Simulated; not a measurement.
## Molecular dynamics of KSO2F

Input:

```yaml
accuracy: low
crystal:
  lattice:
    - [-4.765465, -5.937769, 0.0]
    - [4.765465, -5.937769, 0.0]
    - [-2.131514, 0.0, 6.943472]
  atoms:
    - { symbol: K, position: [0.08076314, 0.6693746, 0.24390757] }
    - { symbol: K, position: [0.99682532, 0.29852567, 0.61809793] }
    - { symbol: S, position: [0.10989192, 0.17852089, 0.1436254] }
    - { symbol: S, position: [0.9279167, 0.83748937, 0.81207982] }
    - { symbol: O, position: [-9.585e-05, 0.90252405, 0.64149761] }
    - { symbol: O, position: [0.18015527, 0.29257875, 0.27509283] }
    - { symbol: O, position: [0.75016777, 0.46785873, 0.14950811] }
    - { symbol: O, position: [0.30546917, 0.48828031, 0.88330856] }
    - { symbol: F, position: [0.93483341, 0.13568952, 0.29392655] }
    - { symbol: F, position: [0.80993531, 0.6611991, 0.71507902] }
    - { symbol: K, position: [0.5716737, 0.21713751, 0.22074891] }
    - { symbol: K, position: [0.43160482, 0.7695631, 0.76479662] }
    - { symbol: S, position: [0.64203379, 0.6417845, 0.13500004] }
    - { symbol: S, position: [0.46419618, 0.3186251, 0.85724994] }
    - { symbol: O, position: [0.6319699, 0.34650224, 0.75459771] }
    - { symbol: O, position: [0.6715005, 0.80235074, 0.25504493] }
    - { symbol: O, position: [0.23310316, 0.97872167, 0.11522071] }
    - { symbol: O, position: [0.76765058, -0.02721216, 0.94451435] }
    - { symbol: F, position: [0.4362113, 0.60314722, 0.33028249] }
    - { symbol: F, position: [0.39502449, 0.15520326, 0.64467572] }
basis:
  ecutwfc: 420.0
kpoints:
  mp_grid: { grid: [1, 1, 1] }
hamiltonian:
  xc: pbe
scf:
  occupations: { method: fermi_dirac, width: 0.05 }
  lower_state_search: "off"
md:
  timestep: 1
  n_steps: 210
  ensemble: nvt_langevin
  temperature: 1170.0
  initial_velocities: maxwell_boltzmann
  seed: 995005
  friction: 0.005
```

Run as:

```bash
$ dft run input.yaml --threads 1 --pin off --max-ram 3072MiB --backend cpu --events-out ev --progress --plain --runs-dir out
```

It goes on from the last frame of an earlier run, with new velocities.

Output, in part (step lines):

```
md step     0: t =     0.00 fs  T =  1111.5 K  F+E_penalty+E_count = -17535.39542927 eV  E_kin = 2.873450 eV  (11 SCF iters)
md step     1: t =     1.00 fs  T =  1149.8 K  F+E_penalty+E_count = -17535.43669739 eV  E_kin = 2.972564 eV  (9 SCF iters)
md step     2: t =     2.00 fs  T =  1198.9 K  F+E_penalty+E_count = -17535.46986639 eV  E_kin = 3.099513 eV  (9 SCF iters)
md step     3: t =     3.00 fs  T =  1203.6 K  F+E_penalty+E_count = -17535.48653887 eV  E_kin = 3.111636 eV  (9 SCF iters)
md step     4: t =     4.00 fs  T =  1217.6 K  F+E_penalty+E_count = -17535.48745875 eV  E_kin = 3.147805 eV  (9 SCF iters)
md step     5: t =     5.00 fs  T =  1197.2 K  F+E_penalty+E_count = -17535.47926671 eV  E_kin = 3.095033 eV  (7 SCF iters)
md step     6: t =     6.00 fs  T =  1214.9 K  F+E_penalty+E_count = -17535.46587232 eV  E_kin = 3.140876 eV  (6 SCF iters)
md step     7: t =     7.00 fs  T =  1230.5 K  F+E_penalty+E_count = -17535.44551552 eV  E_kin = 3.181148 eV  (7 SCF iters)
[... lines left out ...]
md step   210: t =   210.00 fs  T =  1352.9 K  F+E_penalty+E_count = -17534.96617248 eV  E_kin = 3.497537 eV  (10 SCF iters)
```

The steps, from the saved trajectory:

```
time (fs)  T (K)  potential energy less start (eV)
      0.0   1112                             0.000
      7.0   1231                            -0.050
     14.0   1091                             0.164
     21.0   1078                             0.071
     28.0    878                             0.594
     35.0    883                             0.498
     42.0    764                             0.901
     49.0    882                             0.567
     56.0    925                             0.428
     63.0    871                             0.615
     70.0   1051                             0.303
     77.0   1029                             0.050
     84.0   1259                            -0.487
     91.0   1158                            -0.193
     98.0   1069                            -0.067
    105.0    896                             0.428
    112.0    983                             0.344
    119.0   1097                            -0.008
    126.0   1153                            -0.083
    133.0    972                             0.340
    140.0    911                             0.554
    147.0    925                             0.693
    154.0   1233                             0.340
    161.0   1194                             0.553
    168.0   1305                             0.823
    175.0   1130                             1.228
    182.0   1346                             1.053
    189.0   1127                             1.282
    196.0   1468                             0.312
    203.0   1210                             0.715
    210.0   1353                             0.429
```

The run went to its last step. A run of 0.21 ps of so small a system gives no equilibrium averages. Limits of this set-up: coarse k mesh, low accuracy level.

Mean squared displacements from the first frame to the last, about the centre of mass: K 0.42 Å², S 0.09 Å², O 0.77 Å², F 0.41 Å².

Last frame:

```xyz
20
Lattice="-4.7655 -5.9378 0.0000 4.7655 -5.9378 0.0000 -2.1315 0.0000 6.9435" Properties=species:S:1:pos:R:3
K 2.274 -4.343 2.013
K -5.020 -7.447 4.507
S -0.344 -1.731 0.867
S -2.465 -10.159 5.440
O 1.570 -5.483 5.116
O -0.477 -2.905 1.753
O -2.038 -7.813 0.622
O -1.450 -4.768 5.582
F -5.409 -6.113 1.711
F -2.980 -9.062 4.096
K -2.756 -4.230 1.390
K -0.193 -7.428 4.338
S -0.627 -7.436 0.760
S -2.804 -4.321 5.262
O -3.511 -5.093 4.133
O 0.025 -8.602 1.431
O 3.095 -7.860 -0.011
O -5.726 -4.186 5.040
F -0.863 -6.074 2.079
F -2.386 -2.925 4.199
```

Run time: 16 min on 1 thread of AMD EPYC 7R43 64-Core Processor (Zen 3) (shared host), peak memory 0.55 GiB.
